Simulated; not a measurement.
# HBr with HBr: structure and interaction energy, part 2 of 4

Gaussian basis.

## 8. wB97X-V/def2-TZVPPD

The inputs:

ab/in.yaml

```yaml
crystal:
  periodic: [false, false, false]
  atoms:
    - {symbol: Br, position_ang: [0.489700, -0.563325, -2.250921]}
    - {symbol: H, position_ang: [0.068143, -0.531453, -0.886439]}
    - {symbol: Br, position_ang: [-0.559392, -0.103328, 1.626155]}
    - {symbol: H, position_ang: [0.001550, 1.198205, 1.511205]}
basis:
  gaussian: {orbitals: "def2-TZVPPD.json"}
hamiltonian: {xc: {name: wB97X-V}}
```

a/in.yaml

```yaml
crystal:
  periodic: [false, false, false]
  atoms:
    - {symbol: Br, position_ang: [0.489700, -0.563325, -2.250921]}
    - {symbol: H, position_ang: [0.068143, -0.531453, -0.886439]}
basis:
  gaussian:
    orbitals: "def2-TZVPPD.json"
    ghost_atoms:
      - {symbol: Br, position_ang: [-0.559392, -0.103328, 1.626155]}
      - {symbol: H, position_ang: [0.001550, 1.198205, 1.511205]}
hamiltonian: {xc: {name: wB97X-V}}
```

b/in.yaml

```yaml
crystal:
  periodic: [false, false, false]
  atoms:
    - {symbol: Br, position_ang: [-0.559392, -0.103328, 1.626155]}
    - {symbol: H, position_ang: [0.001550, 1.198205, 1.511205]}
basis:
  gaussian:
    orbitals: "def2-TZVPPD.json"
    ghost_atoms:
      - {symbol: Br, position_ang: [0.489700, -0.563325, -2.250921]}
      - {symbol: H, position_ang: [0.068143, -0.531453, -0.886439]}
hamiltonian: {xc: {name: wB97X-V}}
```

Each run has its own folder and the same command.

Command:

```console
dft run in.yaml --threads 2 --pin off --events-out ev --progress --plain --max-ram 5222MiB
```

ab printed, cut to the lines that bear on the results:

```text
Functional definition: wB97X-V
  name "wB97X-V"
  cite "Mardirossian & Head-Gordon, Phys. Chem. Chem. Phys. 16, 9904 (2014) doi:10.1039/C3CP54374A"
  cite "Becke, J. Chem. Phys. 107, 8554 (1997) doi:10.1063/1.475007"
  cite "Vydrov & Van Voorhis, J. Chem. Phys. 133, 244103 (2010) doi:10.1063/1.3521275"
[...]
      + integral(e_c_pw_opposite_spin*poly(b97_u_opposite, cos0, cos1)) + vv10(b, c)
1030 factors; their error is unknown
201 factors; integrals over basis functions are off by at most 9.7e-5 eV
[...]
mean field -140112.70737260 eV, -5149.0470241388 hartree, gradient 2.0e-5 eV, S^2 0.000000; 0 other end points of the search recorded, 0 dependent functions left out
reference -140112.70737007 eV, -5149.0470240461 hartree; 36, 36 occupied and 112, 112 virtual orbitals, 1030 factors
Total energy: -140112.70737007 eV, -5149.0470240461 hartree
```

Log of a, cut to the lines that bear on the results:

```text
Functional definition: wB97X-V
  name "wB97X-V"
  cite "Mardirossian & Head-Gordon, Phys. Chem. Chem. Phys. 16, 9904 (2014) doi:10.1039/C3CP54374A"
  cite "Becke, J. Chem. Phys. 107, 8554 (1997) doi:10.1063/1.475007"
  cite "Vydrov & Van Voorhis, J. Chem. Phys. 133, 244103 (2010) doi:10.1063/1.3521275"
[...]
      + integral(e_c_pw_opposite_spin*poly(b97_u_opposite, cos0, cos1)) + vv10(b, c)
981 factors; their error is unknown
187 factors; integrals over basis functions are off by at most 9.7e-5 eV
[...]
mean field -70056.31986855 eV, -2574.5222692901 hartree, gradient 1.7e-5 eV, S^2 0.000000; 0 other end points of the search recorded, 0 dependent functions left out
reference -70056.31986670 eV, -2574.5222692220 hartree; 18, 18 occupied and 130, 130 virtual orbitals, 981 factors
Total energy: -70056.31986670 eV, -2574.5222692220 hartree
```

Log of b, cut to the lines that bear on the results:

```text
Functional definition: wB97X-V
  name "wB97X-V"
  cite "Mardirossian & Head-Gordon, Phys. Chem. Chem. Phys. 16, 9904 (2014) doi:10.1039/C3CP54374A"
  cite "Becke, J. Chem. Phys. 107, 8554 (1997) doi:10.1063/1.475007"
  cite "Vydrov & Van Voorhis, J. Chem. Phys. 133, 244103 (2010) doi:10.1063/1.3521275"
[...]
      + integral(e_c_pw_opposite_spin*poly(b97_u_opposite, cos0, cos1)) + vv10(b, c)
981 factors; their error is unknown
188 factors; integrals over basis functions are off by at most 9.0e-5 eV
[...]
mean field -70056.32024042 eV, -2574.5222829561 hartree, gradient 1.7e-5 eV, S^2 0.000000; 0 other end points of the search recorded, 0 dependent functions left out
reference -70056.32023837 eV, -2574.5222828809 hartree; 18, 18 occupied and 130, 130 virtual orbitals, 981 factors
Total energy: -70056.32023837 eV, -2574.5222828809 hartree
```

Wall times: 7 s (ab), 4.8 s (a), 5 s (b) on 2 threads of Arm Neoverse V1, shared host; peak memory 0.44 GiB.

E(ab) − E(a) − E(b) = -67 meV.

## 9. wB97M-V/def2-TZVPPD

The same edit goes into each in.yaml of step 8 (ab, a, b):

```diff
-hamiltonian: {xc: {name: wB97X-V}}
+hamiltonian: {xc: {name: wB97M-V}}
```

One command serves all of them, each in its own folder.

Command:

```console
dft run in.yaml --threads 2 --pin off --events-out ev --progress --plain --max-ram 5222MiB
```

Output in ab, cut to the lines that bear on the results:

```text
Functional definition: wB97M-V
  name "wB97M-V"
  cite "Mardirossian & Head-Gordon, J. Chem. Phys. 144, 214110 (2016) doi:10.1063/1.4952647"
  cite "Becke, J. Chem. Phys. 107, 8554 (1997) doi:10.1063/1.475007"
  cite "Vydrov & Van Voorhis, J. Chem. Phys. 133, 244103 (2010) doi:10.1063/1.3521275"
  # Of w^i u^j: cxij and so on, Table III.
[...]
  gx(w, u) = 1 - cx + cx01*u + cx10*w
[...]
1016 factors; their error is unknown
201 factors; integrals over basis functions are off by at most 9.7e-5 eV
[...]
mean field -140117.47031499 eV, -5149.2220590435 hartree, gradient 1.9e-5 eV, S^2 0.000000; 0 other end points of the search recorded, 0 dependent functions left out
reference -140117.47038445 eV, -5149.2220615958 hartree; 36, 36 occupied and 112, 112 virtual orbitals, 1016 factors
Total energy: -140117.47038445 eV, -5149.2220615958 hartree
```

Log of a, cut to the lines that bear on the results:

```text
Functional definition: wB97M-V
  name "wB97M-V"
  cite "Mardirossian & Head-Gordon, J. Chem. Phys. 144, 214110 (2016) doi:10.1063/1.4952647"
  cite "Becke, J. Chem. Phys. 107, 8554 (1997) doi:10.1063/1.475007"
  cite "Vydrov & Van Voorhis, J. Chem. Phys. 133, 244103 (2010) doi:10.1063/1.3521275"
  # Of w^i u^j: cxij and so on, Table III.
[...]
  gx(w, u) = 1 - cx + cx01*u + cx10*w
[...]
      + integral(e_c_pw_mod_opposite_spin*gos(b97_w_opposite, b97_u_opposite)) + vv10(b, c)
974 factors; their error is unknown
187 factors; integrals over basis functions are off by at most 9.7e-5 eV
[...]
mean field -70058.70137671 eV, -2574.6097881009 hartree, gradient 1.6e-5 eV, S^2 0.000000; 0 other end points of the search recorded, 0 dependent functions left out
reference -70058.70142821 eV, -2574.6097899934 hartree; 18, 18 occupied and 130, 130 virtual orbitals, 974 factors
Total energy: -70058.70142821 eV, -2574.6097899934 hartree
```

Log of b, cut to the lines that bear on the results:

```text
Functional definition: wB97M-V
  name "wB97M-V"
  cite "Mardirossian & Head-Gordon, J. Chem. Phys. 144, 214110 (2016) doi:10.1063/1.4952647"
  cite "Becke, J. Chem. Phys. 107, 8554 (1997) doi:10.1063/1.475007"
  cite "Vydrov & Van Voorhis, J. Chem. Phys. 133, 244103 (2010) doi:10.1063/1.3521275"
  # Of w^i u^j: cxij and so on, Table III.
[...]
  gx(w, u) = 1 - cx + cx01*u + cx10*w
[...]
      + integral(e_c_pw_mod_opposite_spin*gos(b97_w_opposite, b97_u_opposite)) + vv10(b, c)
974 factors; their error is unknown
188 factors; integrals over basis functions are off by at most 9.0e-5 eV
[...]
mean field -70058.70245462 eV, -2574.6098277131 hartree, gradient 1.6e-5 eV, S^2 0.000000; 0 other end points of the search recorded, 0 dependent functions left out
reference -70058.70251098 eV, -2574.6098297845 hartree; 18, 18 occupied and 130, 130 virtual orbitals, 974 factors
Total energy: -70058.70251098 eV, -2574.6098297845 hartree
```

Times: 8.5 s (ab), 6.5 s (a), 5.5 s (b) on 2 threads of Arm Neoverse V1, shared host; peak memory 0.44 GiB.

Interaction energy, ab − a − b: -66 meV.

## 10. B2PLYP/def2-TZVPPD

Each input of step 9 (ab, a, b) changes in the same lines:

```diff
-hamiltonian: {xc: {name: wB97M-V}}
+hamiltonian: {xc: {name: B2PLYP}}
```

Each run has its own folder and the same command.

Command:

```console
dft run in.yaml --threads 2 --pin off --events-out ev --progress --plain --max-ram 5222MiB
```

ab printed, cut to the lines that bear on the results:

```text
Functional definition: B2PLYP
  name "B2PLYP"
  cite "Grimme, J. Chem. Phys. 124, 034108 (2006) doi:10.1063/1.2148954"
  cite "Becke, Phys. Rev. A 38, 3098 (1988) doi:10.1103/PhysRevA.38.3098"
  cite "Lee, Yang & Parr, Phys. Rev. B 37, 785 (1988) doi:10.1103/PhysRevB.37.785"
[...]
894 factors; integrals over basis functions are off by at most 1.2e-3 eV
[...]
mean field -140099.62294640 eV, -5148.5661803452 hartree, gradient 9.5e-6 eV, S^2 0.000000; 0 other end points of the search recorded, 0 dependent functions left out
18 core orbitals not correlated: weight in the atoms' cores, before any rotation towards them, 1.000 or more for the frozen orbitals, at most 0.000 for the correlated occupied ones
reference -140099.62310460 eV, -5148.5661861587 hartree; 18, 18 occupied and 112, 112 virtual orbitals, 894 factors
second order -18.75301856 eV of doubles, -0.00000000 eV of singles
Total energy: -140104.68641961 eV, -5148.7522595533 hartree
```

Output in a, cut to the lines that bear on the results:

```text
Functional definition: B2PLYP
  name "B2PLYP"
  cite "Grimme, J. Chem. Phys. 124, 034108 (2006) doi:10.1063/1.2148954"
  cite "Becke, Phys. Rev. A 38, 3098 (1988) doi:10.1103/PhysRevA.38.3098"
  cite "Lee, Yang & Parr, Phys. Rev. B 37, 785 (1988) doi:10.1103/PhysRevB.37.785"
[...]
855 factors; integrals over basis functions are off by at most 1.2e-3 eV
[...]
mean field -70049.80426071 eV, -2574.2828251185 hartree, gradient 2.0e-6 eV, S^2 0.000000; 0 other end points of the search recorded, 0 dependent functions left out
9 core orbitals not correlated: weight in the atoms' cores, before any rotation towards them, 1.000 or more for the frozen orbitals, at most 0.000 for the correlated occupied ones
reference -70049.80437876 eV, -2574.2828294567 hartree; 9, 9 occupied and 130, 130 virtual orbitals, 855 factors
second order -9.31181777 eV of doubles, -0.00000000 eV of singles
Total energy: -70052.31856956 eV, -2574.3752242643 hartree
```

Log of b, cut to the lines that bear on the results:

```text
Functional definition: B2PLYP
  name "B2PLYP"
  cite "Grimme, J. Chem. Phys. 124, 034108 (2006) doi:10.1063/1.2148954"
  cite "Becke, Phys. Rev. A 38, 3098 (1988) doi:10.1103/PhysRevA.38.3098"
  cite "Lee, Yang & Parr, Phys. Rev. B 37, 785 (1988) doi:10.1103/PhysRevB.37.785"
[...]
855 factors; integrals over basis functions are off by at most 1.3e-3 eV
[...]
mean field -70049.80535588 eV, -2574.2828653651 hartree, gradient 8.3e-7 eV, S^2 0.000000; 0 other end points of the search recorded, 0 dependent functions left out
9 core orbitals not correlated: weight in the atoms' cores, before any rotation towards them, 1.000 or more for the frozen orbitals, at most 0.000 for the correlated occupied ones
reference -70049.80548218 eV, -2574.2828700065 hartree; 9, 9 occupied and 130, 130 virtual orbitals, 855 factors
second order -9.31923097 eV of doubles, -0.00000000 eV of singles
Total energy: -70052.32167454 eV, -2574.3753383703 hartree
```

They took 4 s (ab), 2.5 s (a), 2.6 s (b) on 2 threads of Arm Neoverse V1, shared host.

Interaction energy, ab − a − b: -46 meV.

## 11. BLYP-D4/def2-TZVPPD

Each input of step 10 (ab, a, b) changes in the same lines:

```diff
-hamiltonian: {xc: {name: B2PLYP}}
+hamiltonian: {xc: {name: BLYP}, dispersion: d4}
```

The same command starts each run, in its folder.

Command:

```console
dft run in.yaml --threads 2 --pin off --events-out ev --progress --plain --max-ram 5222MiB
```

ab printed, cut to the lines that bear on the results:

```text
Functional definition: BLYP
  name "BLYP"
  cite "Becke, Phys. Rev. A 38, 3098 (1988) doi:10.1103/PhysRevA.38.3098"
  cite "Lee, Yang & Parr, Phys. Rev. B 37, 785 (1988) doi:10.1103/PhysRevB.37.785"
[...]
958 factors; their error is unknown
[...]
mean field -140126.87788646 eV, -5149.5677809182 hartree, gradient 2.5e-5 eV, S^2 0.000000; 0 other end points of the search recorded, 0 dependent functions left out
reference -140126.87823376 eV, -5149.5677936813 hartree; 36, 36 occupied and 112, 112 virtual orbitals, 958 factors
Total energy: -140126.97257965 eV, -5149.5712608287 hartree
```

Log of a, cut to the lines that bear on the results:

```text
Functional definition: BLYP
  name "BLYP"
  cite "Becke, Phys. Rev. A 38, 3098 (1988) doi:10.1103/PhysRevA.38.3098"
  cite "Lee, Yang & Parr, Phys. Rev. B 37, 785 (1988) doi:10.1103/PhysRevB.37.785"
[...]
945 factors; their error is unknown
[...]
mean field -70063.42928096 eV, -2574.7835353771 hartree, gradient 8.5e-5 eV, S^2 0.000000; 0 other end points of the search recorded, 0 dependent functions left out
reference -70063.42954696 eV, -2574.7835451526 hartree; 18, 18 occupied and 130, 130 virtual orbitals, 945 factors
Total energy: -70063.44552601 eV, -2574.7841323718 hartree
```

b printed, cut to the lines that bear on the results:

```text
Functional definition: BLYP
  name "BLYP"
  cite "Becke, Phys. Rev. A 38, 3098 (1988) doi:10.1103/PhysRevA.38.3098"
  cite "Lee, Yang & Parr, Phys. Rev. B 37, 785 (1988) doi:10.1103/PhysRevB.37.785"
[...]
945 factors; their error is unknown
[...]
mean field -70063.42663451 eV, -2574.7834381220 hartree, gradient 8.7e-5 eV, S^2 0.000000; 0 other end points of the search recorded, 0 dependent functions left out
reference -70063.42692012 eV, -2574.7834486179 hartree; 18, 18 occupied and 130, 130 virtual orbitals, 945 factors
Total energy: -70063.44289328 eV, -2574.7840356206 hartree
```

They took 2 s (ab), 1.4 s (a), 1.4 s (b) on 2 threads of Arm Neoverse V1, shared host.

E(ab) − E(a) − E(b) = -84 meV.

## 12. revPBE-D4/def2-TZVPPD

Each input of step 11 (ab, a, b) changes in the same lines:

```diff
-hamiltonian: {xc: {name: BLYP}, dispersion: d4}
+hamiltonian: {xc: {name: revPBE}, dispersion: d4}
```

The same command starts each run, in its folder.

Command:

```console
dft run in.yaml --threads 2 --pin off --events-out ev --progress --plain --max-ram 5222MiB
```

ab printed, cut to the lines that bear on the results:

```text
Functional definition: revPBE
  name "revPBE"
  cite "Zhang & Yang, Phys. Rev. Lett. 80, 890 (1998) doi:10.1103/PhysRevLett.80.890"
  cite "Perdew, Burke & Ernzerhof, Phys. Rev. Lett. 77, 3865 (1996) doi:10.1103/PhysRevLett.77.3865"
[...]
958 factors; their error is unknown
[...]
mean field -140113.61871377 eV, -5149.0805153091 hartree, gradient 2.7e-5 eV, S^2 0.000000; 0 other end points of the search recorded, 0 dependent functions left out
reference -140113.61879094 eV, -5149.0805181450 hartree; 36, 36 occupied and 112, 112 virtual orbitals, 958 factors
Total energy: -140113.73413570 eV, -5149.0847569869 hartree
```

a printed, cut to the lines that bear on the results:

```text
Functional definition: revPBE
  name "revPBE"
  cite "Zhang & Yang, Phys. Rev. Lett. 80, 890 (1998) doi:10.1103/PhysRevLett.80.890"
  cite "Perdew, Burke & Ernzerhof, Phys. Rev. Lett. 77, 3865 (1996) doi:10.1103/PhysRevLett.77.3865"
[...]
945 factors; their error is unknown
[...]
mean field -70056.80114116 eV, -2574.5399557322 hartree, gradient 4.4e-5 eV, S^2 0.000000; 0 other end points of the search recorded, 0 dependent functions left out
reference -70056.80119944 eV, -2574.5399578740 hartree; 18, 18 occupied and 130, 130 virtual orbitals, 945 factors
Total energy: -70056.82635116 eV, -2574.5408821825 hartree
```

Output in b, cut to the lines that bear on the results:

```text
Functional definition: revPBE
  name "revPBE"
  cite "Zhang & Yang, Phys. Rev. Lett. 80, 890 (1998) doi:10.1103/PhysRevLett.80.890"
  cite "Perdew, Burke & Ernzerhof, Phys. Rev. Lett. 77, 3865 (1996) doi:10.1103/PhysRevLett.77.3865"
[...]
945 factors; their error is unknown
[...]
mean field -70056.79782909 eV, -2574.5398340161 hartree, gradient 3.8e-5 eV, S^2 0.000000; 0 other end points of the search recorded, 0 dependent functions left out
reference -70056.79789140 eV, -2574.5398363059 hartree; 18, 18 occupied and 130, 130 virtual orbitals, 945 factors
Total energy: -70056.82303550 eV, -2574.5407603345 hartree
```

They took 1.6 s (ab), 1.2 s (a), 1.4 s (b) on 2 threads of Arm Neoverse V1, shared host.

Interaction energy, ab − a − b: -85 meV.

## 13. B97M-V/def2-TZVPPD

The same edit goes into each in.yaml of step 12 (ab, a, b):

```diff
-hamiltonian: {xc: {name: revPBE}, dispersion: d4}
+hamiltonian: {xc: {name: B97M-V}}
```

The same command starts each run, in its folder.

Command:

```console
dft run in.yaml --threads 2 --pin off --events-out ev --progress --plain --max-ram 5222MiB
```

ab printed, cut to the lines that bear on the results:

```text
Functional definition: B97M-V
  name "B97M-V"
  cite "Mardirossian & Head-Gordon, J. Chem. Phys. 142, 074111 (2015) doi:10.1063/1.4907719"
  cite "Becke, J. Chem. Phys. 107, 8554 (1997) doi:10.1063/1.475007"
  cite "Vydrov & Van Voorhis, J. Chem. Phys. 133, 244103 (2010) doi:10.1063/1.3521275"
  # Of w^i u^j: cxij and so on, Table III.
[...]
  gx(w, u) = cx00 + cx01*u + cx02*u^2 + (cx10 + cx11*u)*w
[...]
  gos(w, u) = cos00 + cos01*u + cos03*u^3 + cos10*w + cos32*w^3*u^2
[...]
      + integral(e_c_pw_mod_opposite_spin*gos(b97_w_opposite, b97_u_opposite)) + vv10(b, c)
958 factors; their error is unknown
[...]
mean field -140100.39965546 eV, -5148.5947238765 hartree, gradient 5.4e-5 eV, S^2 0.000000; 0 other end points of the search recorded, 0 dependent functions left out
reference -140100.39974275 eV, -5148.5947270845 hartree; 36, 36 occupied and 112, 112 virtual orbitals, 958 factors
Total energy: -140100.39974275 eV, -5148.5947270845 hartree
```

a printed, cut to the lines that bear on the results:

```text
Functional definition: B97M-V
  name "B97M-V"
  cite "Mardirossian & Head-Gordon, J. Chem. Phys. 142, 074111 (2015) doi:10.1063/1.4907719"
  cite "Becke, J. Chem. Phys. 107, 8554 (1997) doi:10.1063/1.475007"
  cite "Vydrov & Van Voorhis, J. Chem. Phys. 133, 244103 (2010) doi:10.1063/1.3521275"
  # Of w^i u^j: cxij and so on, Table III.
[...]
  gx(w, u) = cx00 + cx01*u + cx02*u^2 + (cx10 + cx11*u)*w
[...]
  gos(w, u) = cos00 + cos01*u + cos03*u^3 + cos10*w + cos32*w^3*u^2
[...]
      + integral(e_c_pw_mod_opposite_spin*gos(b97_w_opposite, b97_u_opposite)) + vv10(b, c)
945 factors; their error is unknown
[...]
mean field -70050.16157158 eV, -2574.2959560506 hartree, gradient 7.8e-5 eV, S^2 0.000000; 0 other end points of the search recorded, 0 dependent functions left out
reference -70050.16163696 eV, -2574.2959584533 hartree; 18, 18 occupied and 130, 130 virtual orbitals, 945 factors
Total energy: -70050.16163696 eV, -2574.2959584533 hartree
```

Output in b, cut to the lines that bear on the results:

```text
Functional definition: B97M-V
  name "B97M-V"
  cite "Mardirossian & Head-Gordon, J. Chem. Phys. 142, 074111 (2015) doi:10.1063/1.4907719"
  cite "Becke, J. Chem. Phys. 107, 8554 (1997) doi:10.1063/1.475007"
  cite "Vydrov & Van Voorhis, J. Chem. Phys. 133, 244103 (2010) doi:10.1063/1.3521275"
  # Of w^i u^j: cxij and so on, Table III.
[...]
  gx(w, u) = cx00 + cx01*u + cx02*u^2 + (cx10 + cx11*u)*w
[...]
  gos(w, u) = cos00 + cos01*u + cos03*u^3 + cos10*w + cos32*w^3*u^2
[...]
      + integral(e_c_pw_mod_opposite_spin*gos(b97_w_opposite, b97_u_opposite)) + vv10(b, c)
945 factors; their error is unknown
[...]
mean field -70050.15994439 eV, -2574.2958962526 hartree, gradient 2.8e-5 eV, S^2 0.000000; 0 other end points of the search recorded, 0 dependent functions left out
reference -70050.16001261 eV, -2574.2958987596 hartree; 18, 18 occupied and 130, 130 virtual orbitals, 945 factors
Total energy: -70050.16001261 eV, -2574.2958987596 hartree
```

Wall times: 7.5 s (ab), 4.5 s (a), 4.3 s (b) on 2 threads of Arm Neoverse V1, shared host.

Interaction energy, ab − a − b: -78 meV.

## 14. HSE06-D4/def2-TZVPPD

Each input of step 13 (ab, a, b) changes in the same lines:

```diff
-hamiltonian: {xc: {name: B97M-V}}
+hamiltonian: {xc: hse06, dispersion: d4}
```

One command serves all of them, each in its own folder.

Command:

```console
dft run in.yaml --threads 2 --pin off --events-out ev --progress --plain --max-ram 5222MiB
```

ab printed, cut to the lines that bear on the results:

```text
Functional definition: HSE06
  name "HSE06"
  cite "Heyd, Scuseria & Ernzerhof, J. Chem. Phys. 118, 8207 (2003) doi:10.1063/1.1564060"
  cite "Krukau, Vydrov, Izmaylov & Scuseria, J. Chem. Phys. 125, 224106 (2006) doi:10.1063/1.2404663"
  cite "Heyd & Scuseria, J. Chem. Phys. 120, 7274 (2004) doi:10.1063/1.1668634"
  cite "Ernzerhof & Perdew, J. Chem. Phys. 109, 3313 (1998) doi:10.1063/1.476928"
[...]
1062 factors; their error is unknown
63 factors; integrals over basis functions are off by at most 1.2e-4 eV
[...]
mean field -140109.53016729 eV, -5148.9302639974 hartree, gradient 6.4e-5 eV, S^2 0.000000; 0 other end points of the search recorded, 0 dependent functions left out
reference -140109.53022040 eV, -5148.9302659493 hartree; 36, 36 occupied and 112, 112 virtual orbitals, 1062 factors
Total energy: -140109.56826395 eV, -5148.9316640240 hartree
```

Log of a, cut to the lines that bear on the results:

```text
Functional definition: HSE06
  name "HSE06"
  cite "Heyd, Scuseria & Ernzerhof, J. Chem. Phys. 118, 8207 (2003) doi:10.1063/1.1564060"
  cite "Krukau, Vydrov, Izmaylov & Scuseria, J. Chem. Phys. 125, 224106 (2006) doi:10.1063/1.2404663"
  cite "Heyd & Scuseria, J. Chem. Phys. 120, 7274 (2004) doi:10.1063/1.1668634"
  cite "Ernzerhof & Perdew, J. Chem. Phys. 109, 3313 (1998) doi:10.1063/1.476928"
[...]
997 factors; their error is unknown
67 factors; integrals over basis functions are off by at most 4.4e-5 eV
[...]
mean field -70054.73304630 eV, -2574.4639546480 hartree, gradient 3.4e-5 eV, S^2 0.000000; 0 other end points of the search recorded, 0 dependent functions left out
reference -70054.73308524 eV, -2574.4639560790 hartree; 18, 18 occupied and 130, 130 virtual orbitals, 997 factors
Total energy: -70054.73816205 eV, -2574.4641426484 hartree
```

b printed, cut to the lines that bear on the results:

```text
Functional definition: HSE06
  name "HSE06"
  cite "Heyd, Scuseria & Ernzerhof, J. Chem. Phys. 118, 8207 (2003) doi:10.1063/1.1564060"
  cite "Krukau, Vydrov, Izmaylov & Scuseria, J. Chem. Phys. 125, 224106 (2006) doi:10.1063/1.2404663"
  cite "Heyd & Scuseria, J. Chem. Phys. 120, 7274 (2004) doi:10.1063/1.1668634"
  cite "Ernzerhof & Perdew, J. Chem. Phys. 109, 3313 (1998) doi:10.1063/1.476928"
[...]
997 factors; their error is unknown
67 factors; integrals over basis functions are off by at most 4.9e-5 eV
[...]
mean field -70054.73241663 eV, -2574.4639315081 hartree, gradient 8.9e-5 eV, S^2 0.000000; 0 other end points of the search recorded, 0 dependent functions left out
reference -70054.73245946 eV, -2574.4639330820 hartree; 18, 18 occupied and 130, 130 virtual orbitals, 997 factors
Total energy: -70054.73753426 eV, -2574.4641195774 hartree
```

They took 2.8 s (ab), 2.1 s (a), 1.9 s (b) on 2 threads of Arm Neoverse V1, shared host.

Interaction energy, ab − a − b: -93 meV.

(Continued in part 3 of 4.)
